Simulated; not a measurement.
# Sb3S2: one candidate of a structure search, part 3 of 4

The task: take a trial cell of Sb3S2 to zero force and stress.

DFT PBE, scalar-relativistic, plane waves, PAW. Earlier steps stand in the parts before.

## (4) Another rough relaxation

The end of the coarse run is made exact in the group found at a tolerance of 0.06 Å and reduced to its primitive cell.

Input file input.yaml:

```yaml
crystal:
  lattice:
    - [3.5516979231, 0.0, 0.0]
    - [0.0, 3.5516979231, 0.0]
    - [0.0, 0.0, 9.669154588]
  atoms:
    - { symbol: Sb, position: [0.0, 0.0, 0.0] }
    - { symbol: Sb, position: [0.5, 0.0, 0.6163373762] }
    - { symbol: Sb, position: [0.0, 0.5, 0.3836626238] }
    - { symbol: S, position: [0.5, 0.0, 0.2301960298] }
    - { symbol: S, position: [0.0, 0.5, 0.7698039702] }
basis:
  ecutwfc: 420
kpoints:
  mp_grid: { grid: [6, 6, 2] }
hamiltonian:
  xc: pbe
scf:
  occupations: { method: gaussian, width: 0.1 }
  lower_state_search: "off"
output:
  forces: true
  stress: true
  eigenvalues: true
relax:
  adjacent_minimum: "off"
  f_tol: 0.04
  max_steps: 70
  cell: { stress_tol: 0.4 }
```

Started as:

```
$ dft run input.yaml --threads 1 --pin off --max-ram 2560MiB --backend cpu --events-out ev --progress --plain --runs-dir out
```

The log of the run:

```text
Warning: RAYON_NUM_THREADS=1 ignored (pool sized by the plan → 1); use --threads N
Engine: dft, aarch64-unknown-linux-gnu
Pseudopotentials: kind: paw
Pseudopotential: Sb, paw, valence charge 15, recommended cutoff 420 eV (normal), Sb.paw
Pseudopotential: S, paw, valence charge 6, recommended cutoff 420 eV (normal), S.paw
Functional definition: PBE
  parameter kappa = 0.804
  parameter beta = 0.06672455060314922
  exchange = pbe_x(kappa = kappa, mu = beta*pi^2/3)
  correlation = pbe_c(beta = beta)
Crystal: 5 atoms, lattice volume = 121.972 Å³
Basis set: ecut = 420 eV, 2349 PW (Γ), exchange–correlation on 48×48×144 points (8 copies of the dense FFT grid, shifted against one another)
Bands: 35, of which v1, the nominal top of the filled ones, is band 29 counted from 1 (28 counted from 0)
Symmetry: 8 space group operations
Space group: P-4m2 (ITA 115), of the structure as read, at distance tolerance 5.0e-5 Å
k-points: 20 of 72
Non-local potential: Sb, projectors of the file, l = 0: 2, l = 1: 2, l = 2: 2, l = 3: 2
Non-local potential: S, projectors of the file, l = 0: 2, l = 1: 2, l = 2: 2
PAW form: soft (Blöchl's): semilocal exchange-correlation on the pseudo side does not see the compensation charge
PAW one-centre angular grid: Sb, 590 points (default); XC on 64 Gauss nodes
PAW one-centre angular grid: S, 110 points (default); XC on 64 Gauss nodes
Initial density: superposition of atomic densities (neutral atoms: chi_scale 0, normalization atom), corrected by the library's trained network
Initial wavefunctions: pseudopotential atomic-orbital guess
Functional: x = pbe(κ = 0.804, μ = 0.2195149727645171), c = pbe(β = 0.06672455060314922)
SCF iter   1: F=—  HF=-21256.563077 eV  |F-HF|=—  |Δ(HF+E_count)|=         —  Δρ=3.04e-3  dr2=3.37e-2  ethr=1.77e-3  ⟨swp⟩=7.0  Hψ=3008  notcnv=0
preconditioner: auto → Resta (q_TF=auto, 2.403 Å⁻¹)  ε∞=5.8  [insulator: Δε(μ)=0.140 eV  Ē_g=7.974 eV  σ=0.100 eV  W_gap=0.65  n_scr=26 (ndim 8)  ℏωp=17.5 eV  f_vac=0.000  D(μ)=2.50/eV (n_scr^D=16)  ε∞_Penn≈5.8]
SCF iter   2: F=—  HF=-21256.560175 eV  |F-HF|=—  |Δ(HF+E_count)|=   2.90e-3  Δρ=1.57e-3  dr2=3.42e-3  ethr=5.91e-5  ⟨swp⟩=1.6  Hψ=1056  notcnv=0
SCF iter   3: F=—  HF=-21256.560721 eV  |F-HF|=—  |Δ(HF+E_count)|=   5.45e-4  Δρ=5.86e-4  dr2=3.77e-4  ethr=6.00e-6  ⟨swp⟩=2.4  Hψ=1158  notcnv=0
SCF iter   4: F=—  HF=-21256.560841 eV  |F-HF|=—  |Δ(HF+E_count)|=   1.21e-4  Δρ=1.46e-4  dr2=2.96e-5  ethr=6.61e-7  ⟨swp⟩=2.5  Hψ=1064  notcnv=0
SCF iter   5: F=—  HF=-21256.560923 eV  |F-HF|=—  |Δ(HF+E_count)|=   8.21e-5  Δρ=3.48e-5  dr2=1.22e-6  ethr=5.19e-8  ⟨swp⟩=2.0  Hψ=877  notcnv=0
SCF iter   6: F=-21256.560925 eV  HF=-21256.560925 eV  |F-HF|=2.76e-8  |Δ(HF+E_count)|=   1.47e-6  Δρ=6.23e-6  dr2=4.56e-8  ethr=1.75e-10  ⟨swp⟩=8.7  Hψ=3377  notcnv=0
SCF 1 converged in 6 iterations: F = -21256.560925 eV  dr2 = 4.56e-8
relax step   1: F+E_penalty+E_count = -21256.56092477 eV  Δ(F+E_penalty+E_count) = +0.000e0 eV  max|allowed force component| = 1.968e-1 eV/Å  Δτ_max = 0.0000 Å  P = -0.319 GPa  Ω = 121.972 Å³  (6 SCF iters, dr2 threshold 1.00e-7 eV, accepted)
Crystal: 5 atoms, lattice volume = 119.520 Å³
Basis set: ecut = 420 eV, 2333 PW (Γ), exchange–correlation on 48×48×144 points (8 copies of the dense FFT grid, shifted against one another)
Initial density: handed on by an earlier stage of this run
Initial wavefunctions: those handed on with the density
iter 1 solved again at ethr=1.83e-5 eV; its pass at ethr=3.10e-3 eV (dr2=1.05e-2 eV) is discarded
SCF iter   1: F=—  HF=-21256.550523 eV  |F-HF|=—  |Δ(HF+E_count)|=         —  Δρ=3.01e-3  dr2=1.06e-2  ethr=1.83e-5  ⟨swp⟩=1.6  Hψ=3921  notcnv=0
preconditioner: auto → Resta (q_TF=auto, 2.412 Å⁻¹)  ε∞=5.8  [insulator: Δε(μ)=0.121 eV  Ē_g=8.075 eV  σ=0.100 eV  W_gap=0.58  n_scr=26 (ndim 8)  ℏωp=17.6 eV  f_vac=0.000  D(μ)=2.74/eV (n_scr^D=18)  ε∞_Penn≈5.8]
SCF iter   2: F=—  HF=-21256.549650 eV  |F-HF|=—  |Δ(HF+E_count)|=   8.73e-4  Δρ=1.63e-3  dr2=2.46e-3  ethr=1.83e-5  ⟨swp⟩=1.0  Hψ=700  notcnv=0
SCF iter   3: F=—  HF=-21256.549813 eV  |F-HF|=—  |Δ(HF+E_count)|=   1.63e-4  Δρ=3.16e-4  dr2=9.46e-5  ethr=4.32e-6  ⟨swp⟩=2.5  Hψ=1120  notcnv=0
SCF iter   4: F=—  HF=-21256.549958 eV  |F-HF|=—  |Δ(HF+E_count)|=   1.45e-4  Δρ=5.38e-5  dr2=4.29e-6  ethr=1.66e-7  ⟨swp⟩=2.4  Hψ=1006  notcnv=0
SCF iter   5: F=—  HF=-21256.549960 eV  |F-HF|=—  |Δ(HF+E_count)|=   1.53e-6  Δρ=1.63e-5  dr2=6.60e-7  ethr=7.53e-9  ⟨swp⟩=2.1  Hψ=1244  notcnv=0
SCF iter   6: F=-21256.549960 eV  HF=-21256.549960 eV  |F-HF|=3.14e-8  |Δ(HF+E_count)|=   1.86e-7  Δρ=5.50e-6  dr2=1.35e-7  ethr=8.77e-10  ⟨swp⟩=5.5  Hψ=2755  notcnv=0
SCF 2 converged in 6 iterations: F = -21256.549960 eV  dr2 = 1.35e-7
relax step   2: F+E_penalty+E_count = -21256.54995969 eV  Δ(F+E_penalty+E_count) = +1.097e-2 eV  max|allowed force component| = 3.184e-1 eV/Å  Δτ_max = 0.1157 Å  P = +1.041 GPa  Ω = 119.520 Å³  energy of the carried Pulay correction = +4.358e-4 eV  (6 SCF iters, dr2 threshold 5.00e-7 eV, rejected (line search))
Crystal: 5 atoms, lattice volume = 121.328 Å³
iter 1 solved again at ethr=5.30e-6 eV; its pass at ethr=3.10e-3 eV (dr2=3.02e-3 eV) is discarded
SCF iter   1: F=—  HF=-21256.582455 eV  |F-HF|=—  |Δ(HF+E_count)|=         —  Δρ=1.65e-3  dr2=3.08e-3  ethr=5.30e-6  ⟨swp⟩=1.9  Hψ=3907  notcnv=0
preconditioner: auto → Kerker (q_TF=auto, 2.406 Å⁻¹)  [metal: Δε(μ)=0.082 eV  Ē_g=8.000 eV  σ=0.100 eV  W_gap=0.41  n_scr=26 (ndim 8)  ℏωp=17.5 eV  f_vac=0.000  D(μ)=2.74/eV (n_scr^D=18)]
SCF iter   2: F=—  HF=-21256.582329 eV  |F-HF|=—  |Δ(HF+E_count)|=   1.26e-4  Δρ=9.31e-4  dr2=9.70e-4  ethr=5.30e-6  ⟨swp⟩=1.0  Hψ=700  notcnv=0
SCF iter   3: F=—  HF=-21256.582419 eV  |F-HF|=—  |Δ(HF+E_count)|=   8.98e-5  Δρ=1.64e-4  dr2=4.18e-5  ethr=1.70e-6  ⟨swp⟩=2.9  Hψ=1259  notcnv=0
SCF iter   4: F=—  HF=-21256.582584 eV  |F-HF|=—  |Δ(HF+E_count)|=   1.65e-4  Δρ=3.44e-5  dr2=1.87e-6  ethr=7.33e-8  ⟨swp⟩=2.1  Hψ=822  notcnv=0
SCF iter   5: F=—  HF=-21256.582585 eV  |F-HF|=—  |Δ(HF+E_count)|=   1.75e-6  Δρ=9.67e-6  dr2=2.61e-7  ethr=3.28e-9  ⟨swp⟩=2.4  Hψ=1282  notcnv=0
SCF iter   6: F=—  HF=-21256.582585 eV  |F-HF|=—  |Δ(HF+E_count)|=   3.87e-8  Δρ=4.09e-6  dr2=3.42e-8  ethr=4.58e-10  ⟨swp⟩=2.0  Hψ=890  notcnv=0
SCF iter   7: F=—  HF=-21256.582585 eV  |F-HF|=—  |Δ(HF+E_count)|=   7.58e-9  Δρ=1.47e-6  dr2=4.05e-9  ethr=6.00e-11  ⟨swp⟩=2.0  Hψ=1010  notcnv=0
SCF iter   8: F=-21256.582585 eV  HF=-21256.582585 eV  |F-HF|=2.91e-11  |Δ(HF+E_count)|=   1.06e-9  Δρ=4.00e-7  dr2=2.98e-10  ethr=5.61e-12  ⟨swp⟩=4.0  Hψ=2194  notcnv=0
SCF 3 converged in 8 iterations: F = -21256.582585 eV  dr2 = 2.98e-10
relax step   3: F+E_penalty+E_count = -21256.58258533 eV  Δ(F+E_penalty+E_count) = -2.166e-2 eV  max|allowed force component| = 4.687e-2 eV/Å  Δτ_max = 0.0486 Å  P = -0.154 GPa  Ω = 121.328 Å³  energy of the carried Pulay correction = +1.136e-4 eV  (8 SCF iters, accepted)
Crystal: 5 atoms, lattice volume = 120.905 Å³
iter 1 solved again at ethr=1.76e-6 eV; its pass at ethr=3.10e-3 eV (dr2=1.00e-3 eV) is discarded
SCF iter   1: F=—  HF=-21256.583989 eV  |F-HF|=—  |Δ(HF+E_count)|=         —  Δρ=4.90e-4  dr2=9.71e-4  ethr=1.76e-6  ⟨swp⟩=2.4  Hψ=3424  notcnv=0
preconditioner: auto → Resta (q_TF=auto, 2.407 Å⁻¹)  ε∞=5.8  [insulator: Δε(μ)=0.106 eV  Ē_g=8.017 eV  σ=0.100 eV  W_gap=0.53  n_scr=26 (ndim 8)  ℏωp=17.5 eV  f_vac=0.000  D(μ)=2.39/eV (n_scr^D=8)  ε∞_Penn≈5.8]
SCF iter   2: F=—  HF=-21256.583872 eV  |F-HF|=—  |Δ(HF+E_count)|=   1.17e-4  Δρ=2.52e-4  dr2=1.52e-4  ethr=1.70e-6  ⟨swp⟩=1.1  Hψ=701  notcnv=0
SCF iter   3: F=—  HF=-21256.583848 eV  |F-HF|=—  |Δ(HF+E_count)|=   2.37e-5  Δρ=6.70e-5  dr2=9.26e-6  ethr=2.67e-7  ⟨swp⟩=1.1  Hψ=701  notcnv=0
SCF iter   4: F=—  HF=-21256.584032 eV  |F-HF|=—  |Δ(HF+E_count)|=   1.84e-4  Δρ=1.61e-5  dr2=5.18e-7  ethr=1.62e-8  ⟨swp⟩=2.0  Hψ=877  notcnv=0
iter 5 did not close the SCF: its close was put off for the readings that it lacked (scf_convergence_deferred on its scf_iter line)
SCF iter   5: F=-21256.584032 eV  HF=-21256.584032 eV  |F-HF|=1.45e-9  |Δ(HF+E_count)|=   7.73e-8  Δρ=5.18e-6  dr2=2.76e-8  ethr=9.10e-10  ⟨swp⟩=2.0  Hψ=1271  notcnv=0
SCF iter   6: F=-21256.584032 eV  HF=-21256.584032 eV  |F-HF|=7.60e-10  |Δ(HF+E_count)|=   7.85e-9  Δρ=1.35e-6  dr2=4.41e-9  ethr=4.85e-11  ⟨swp⟩=2.0  Hψ=2220  notcnv=0
SCF 4 converged in 6 iterations: F = -21256.584032 eV  dr2 = 4.41e-9
relax step   4: F+E_penalty+E_count = -21256.58403224 eV  Δ(F+E_penalty+E_count) = -1.447e-3 eV  max|allowed force component| = 3.552e-2 eV/Å  Δτ_max = 0.0080 Å  P = +0.021 GPa  Ω = 120.905 Å³  energy of the carried Pulay correction = +1.886e-4 eV  (6 SCF iters, dr2 threshold 1.37e-7 eV, accepted)
Initial wavefunctions: pseudopotential atomic-orbital guess (no wavefunctions were taken with the density)
iter 1 solved again at ethr=4.30e-7 eV; its pass at ethr=3.10e-3 eV (dr2=2.45e-4 eV) is discarded
SCF iter   1: F=—  HF=-21256.583656 eV  |F-HF|=—  |Δ(HF+E_count)|=         —  Δρ=9.98e-6  dr2=2.01e-8  ethr=4.30e-7  ⟨swp⟩=3.0  Hψ=4699  notcnv=0
eigensolver tolerance schedule: the retry pair's looser diagonalisation over-reported the residual by 12217.93 of it (diagonalisation noise at an unbounded share of the residual, at the tolerance the schedule requests for it); recorded, not acted on — ethr = c·dr2/N_el stays at c = 1.0e-1
preconditioner: auto → Resta (q_TF=auto, 2.407 Å⁻¹)  ε∞=5.8  [insulator: Δε(μ)=0.109 eV  Ē_g=8.017 eV  σ=0.100 eV  W_gap=0.54  n_scr=26 (ndim 8)  ℏωp=17.5 eV  f_vac=0.000  D(μ)=2.41/eV (n_scr^D=16)  ε∞_Penn≈5.8]
SCF iter   2: F=—  HF=-21256.583842 eV  |F-HF|=—  |Δ(HF+E_count)|=   1.87e-4  Δρ=5.59e-6  dr2=6.39e-9  ethr=3.52e-11  ⟨swp⟩=4.0  Hψ=1877  notcnv=0
iter 3 did not close the SCF: its close was put off for the readings that it lacked (scf_convergence_deferred on its scf_iter line)
SCF iter   3: F=-21256.583842 eV  HF=-21256.583842 eV  |F-HF|=9.02e-10  |Δ(HF+E_count)|=   1.79e-8  Δρ=1.12e-6  dr2=6.17e-10  ethr=1.12e-11  ⟨swp⟩=2.0  Hψ=1263  notcnv=0
iter 4 did not close the SCF: its close was put off for the readings that it lacked (scf_convergence_deferred on its scf_iter line)
SCF iter   4: F=-21256.583842 eV  HF=-21256.583842 eV  |F-HF|=6.18e-11  |Δ(HF+E_count)|=   1.01e-9  Δρ=3.41e-7  dr2=1.30e-10  ethr=1.08e-12  ⟨swp⟩=2.0  Hψ=933  notcnv=0
iter 5 did not close the SCF: its close was put off for the readings that it lacked (scf_convergence_deferred on its scf_iter line)
SCF iter   5: F=-21256.583842 eV  HF=-21256.583842 eV  |F-HF|=3.64e-12  |Δ(HF+E_count)|=  7.64e-11  Δρ=1.03e-7  dr2=1.72e-11  ethr=1.00e-12  ⟨swp⟩=1.4  Hψ=719  notcnv=0
SCF iter   6: F=-21256.583842 eV  HF=-21256.583842 eV  |F-HF|=7.28e-12  |Δ(HF+E_count)|=  7.28e-12  Δρ=2.38e-8  dr2=4.43e-13  ethr=1.00e-12  ⟨swp⟩=2.0  Hψ=1636  notcnv=0
SCF 5 converged in 6 iterations: F = -21256.583842 eV  dr2 = 4.43e-13
relax step   5: F+E_penalty+E_count = -21256.58384241 eV  Δ(F+E_penalty+E_count) = +1.898e-4 eV  max|allowed force component| = 3.550e-2 eV/Å  Δτ_max = 0.0000 Å  P = +0.022 GPa  Ω = 120.905 Å³  stress off target by 1.58e-1 GPa  SCF on the basis re-selected at this cell (its energy is not comparable with the rows above)  (6 SCF iters)
basis re-selected at this cell: Δ(F+E_penalty+E_count) = +1.898e-4 eV, ΔP = +0.001 GPa vs the last step (what re-selecting the basis moved, of the pressure what is left beyond the Pulay correction that the steps carried, after the strain that the cell walked since its last selection, with what the two solves' SCF thresholds leave and, on support functions, any second-order correction that the steps lacked; it is no measure of the basis error at this ecutwfc). This SCF's stress stands 1.58e-1 GPa from its target on what of the cell is left free (relax.cell.stress_tol is 4.00e-1 GPa) and its largest allowed force component is 3.55e-2 eV/Å (relax.f_tol is 4.00e-2 eV/Å): within both
SCF converged after 6 iterations
Free energy (F): -21256.583842 eV
Harris-Foulkes:  -21256.583842 eV  (|F-HF|=7.28e-12)
Internal energy: -21256.571791 eV  (E = F + TS)
E sigma→0 (E₀):  -21256.577817 eV
Entropy (-TS):   -0.012051 eV (-2.410 meV/atom)
Fermi energy:    9.946277 eV
--- Per-component energies (eV) ---
  E_band       = -478.366578
  E_kinetic    = 829.162679
  E_local      = -5086.248954  (includes V_loc(G=0)·N_el)
  E_nonlocal   = 1141.375422
  E_hartree    = 2292.422422
  E_xc         = -608.367291
  E_vxc        = -461.931669  (∫ρ·V_xc dr)
  E_paw        = -14922.298783  (= ΣΔE_a)
  E_vpaw       = -1485.568866  (= ΣTr[D̂ρ^β])
  E_aug_tail   = -0.000001  (compensation charges beyond the density's cutoff)
  E_ewald      = -4902.617285
  E_smearing   = -0.012051  (= −TS)
  E_closure    = 0.000000  (closes the sum)
  Σ components = -21256.583842   (vs F -21256.583842, Δ=0.00e0)
--- Forces (eV/Å), atoms counted from 1 ---
  atom   1  Sb     0.00000000    -0.00000000    -0.00000000
  atom   2  Sb    -0.00000000    -0.00000000     0.03550090
  atom   3  Sb    -0.00000000    -0.00000000    -0.03550090
  atom   4  S     -0.00000000     0.00000000     0.02236074
  atom   5  S     -0.00000000    -0.00000000    -0.02236074
  max |Σ_I F_I| component: 1.25e-17 eV/Å
--- Stress (GPa, compression-positive) ---
       -0.046010       0.000000       0.000000
        0.000000      -0.046010       0.000000
        0.000000       0.000000       0.158173
  P = ⅓ Tr σ = 0.0221 GPa (0.221 kbar)
--- Band table (eV; the first three rows and the last of 20) ---
  k-point 0: bands = ["-19.6733", "-19.6514", "-19.6425", "-19.6395", "-19.6395", "-19.6267", "-19.6147", "-19.5937", "-19.5844", "-19.5844", "-19.5018", "-19.4662", "-19.4662", "-19.4476", "-19.4053", "-4.6871", "-4.1285", "-1.5473", "0.8935", "1.9193", "6.4609", "7.0891", "7.0891", "7.6061", "7.6061", "7.7388", "9.3104", "10.8159", "10.8159", "11.2064", "12.9066", "12.9066", "13.1340", "13.5416", "14.2045"]
  k-point 1: bands = ["-19.6733", "-19.6514", "-19.6425", "-19.6395", "-19.6395", "-19.6267", "-19.6147", "-19.5937", "-19.5844", "-19.5844", "-19.5018", "-19.4662", "-19.4662", "-19.4476", "-19.4053", "-4.5380", "-4.3565", "-0.9135", "-0.2885", "2.8211", "5.9702", "7.1898", "7.1898", "7.4576", "7.4576", "8.3165", "8.5945", "11.2945", "11.2945", "12.0516", "12.0516", "12.2193", "12.3203", "13.8623", "14.2283"]
  k-point 2: bands = ["-19.6653", "-19.6461", "-19.6399", "-19.6391", "-19.6360", "-19.6318", "-19.6135", "-19.5946", "-19.5908", "-19.5834", "-19.4993", "-19.4695", "-19.4660", "-19.4394", "-19.4079", "-4.4391", "-3.9197", "-1.2950", "0.9523", "1.7764", "5.2129", "5.9752", "7.3094", "7.3899", "7.7857", "8.2576", "8.9194", "9.9918", "10.9721", "11.0045", "12.5665", "12.9080", "12.9442", "13.4327", "13.9458"]
  k-point 19: bands = ["-19.6631", "-19.6592", "-19.6471", "-19.6471", "-19.6013", "-19.6013", "-19.5921", "-19.5921", "-19.5884", "-19.5846", "-19.4799", "-19.4780", "-19.4780", "-19.4276", "-19.3838", "-2.4676", "-2.4676", "1.7230", "1.7962", "1.7962", "3.6644", "4.0322", "4.9252", "5.4813", "5.9227", "5.9227", "7.1459", "8.2328", "8.2328", "8.2776", "10.6753", "10.6753", "10.9102", "11.8114", "12.4574"]
--- Relaxed structure (4 steps of the walk, 3 accepted, 1 SCFs on fresh bases) ---
  F+E_penalty+E_count = -21256.58384241 eV   max|allowed force component| = 3.550e-2 eV/Å   (the final SCF, on the basis selected at the relaxed cell)
  cell:  # Å, volume = 120.9046 Å³
    - [3.527739061970621, 0.0, 1.324120647984049e-32]
    - [0.0, 3.527739061970621, 0.0]
    - [3.60479058628546e-32, 0.0, 9.715159920454505]
  atoms:
    - { symbol: Sb, position: [-1.0151034614864106e-32, 0.0, 2.1084395886461046e-81] }
    - { symbol: Sb, position: [0.5, 0.0, 0.6107485684247796] }
    - { symbol: Sb, position: [5.899746613767172e-33, 0.5, 0.3892514315752204] }
    - { symbol: S, position: [0.5, 0.0, 0.23553342095593086] }
    - { symbol: S, position: [-4.945375838010719e-33, 0.5, 0.7644665790440691] }
```

Wall time 38 s (1 thread of Arm Neoverse V2, shared host); peak memory 0.36 GiB.

The steps of the relaxation:

```
step  E - E(step 1) (eV/cell)  largest force component (eV/Å)  pressure (GPa)  volume (Å³)
   1                   0.0000                          0.1968           -0.32       121.97
   2                   0.0110                          0.3184            1.04       119.52
   3                  -0.0217                          0.0469           -0.15       121.33
   4                  -0.0231                          0.0355            0.02       120.90
   5                  -0.0229                          0.0355            0.02       120.90
```

Step 1 is the start. Step 5 repeats the geometry before it on a plane-wave basis chosen anew for that cell, so its energy need not be comparable with the rows above. Step 2 was tried and not accepted.

|  | before | after | change |
| --- | --- | --- | --- |
| a (Å) | 3.552 | 3.528 | -0.7 % |
| b (Å) | 3.552 | 3.528 | -0.7 % |
| c (Å) | 9.669 | 9.715 | +0.5 % |
| volume (Å³/atom) | 24.39 | 24.18 | -0.9 % |
| shortest distance (Å) | 2.847 | 2.889 | +1.5 % |
| space group (0.01 Å) | P-4m2 | P-4m2 | same |

The run keeps the 8 symmetry operations of the start, so it could not have lowered the symmetry.

(Continued in part 4 of 4.)
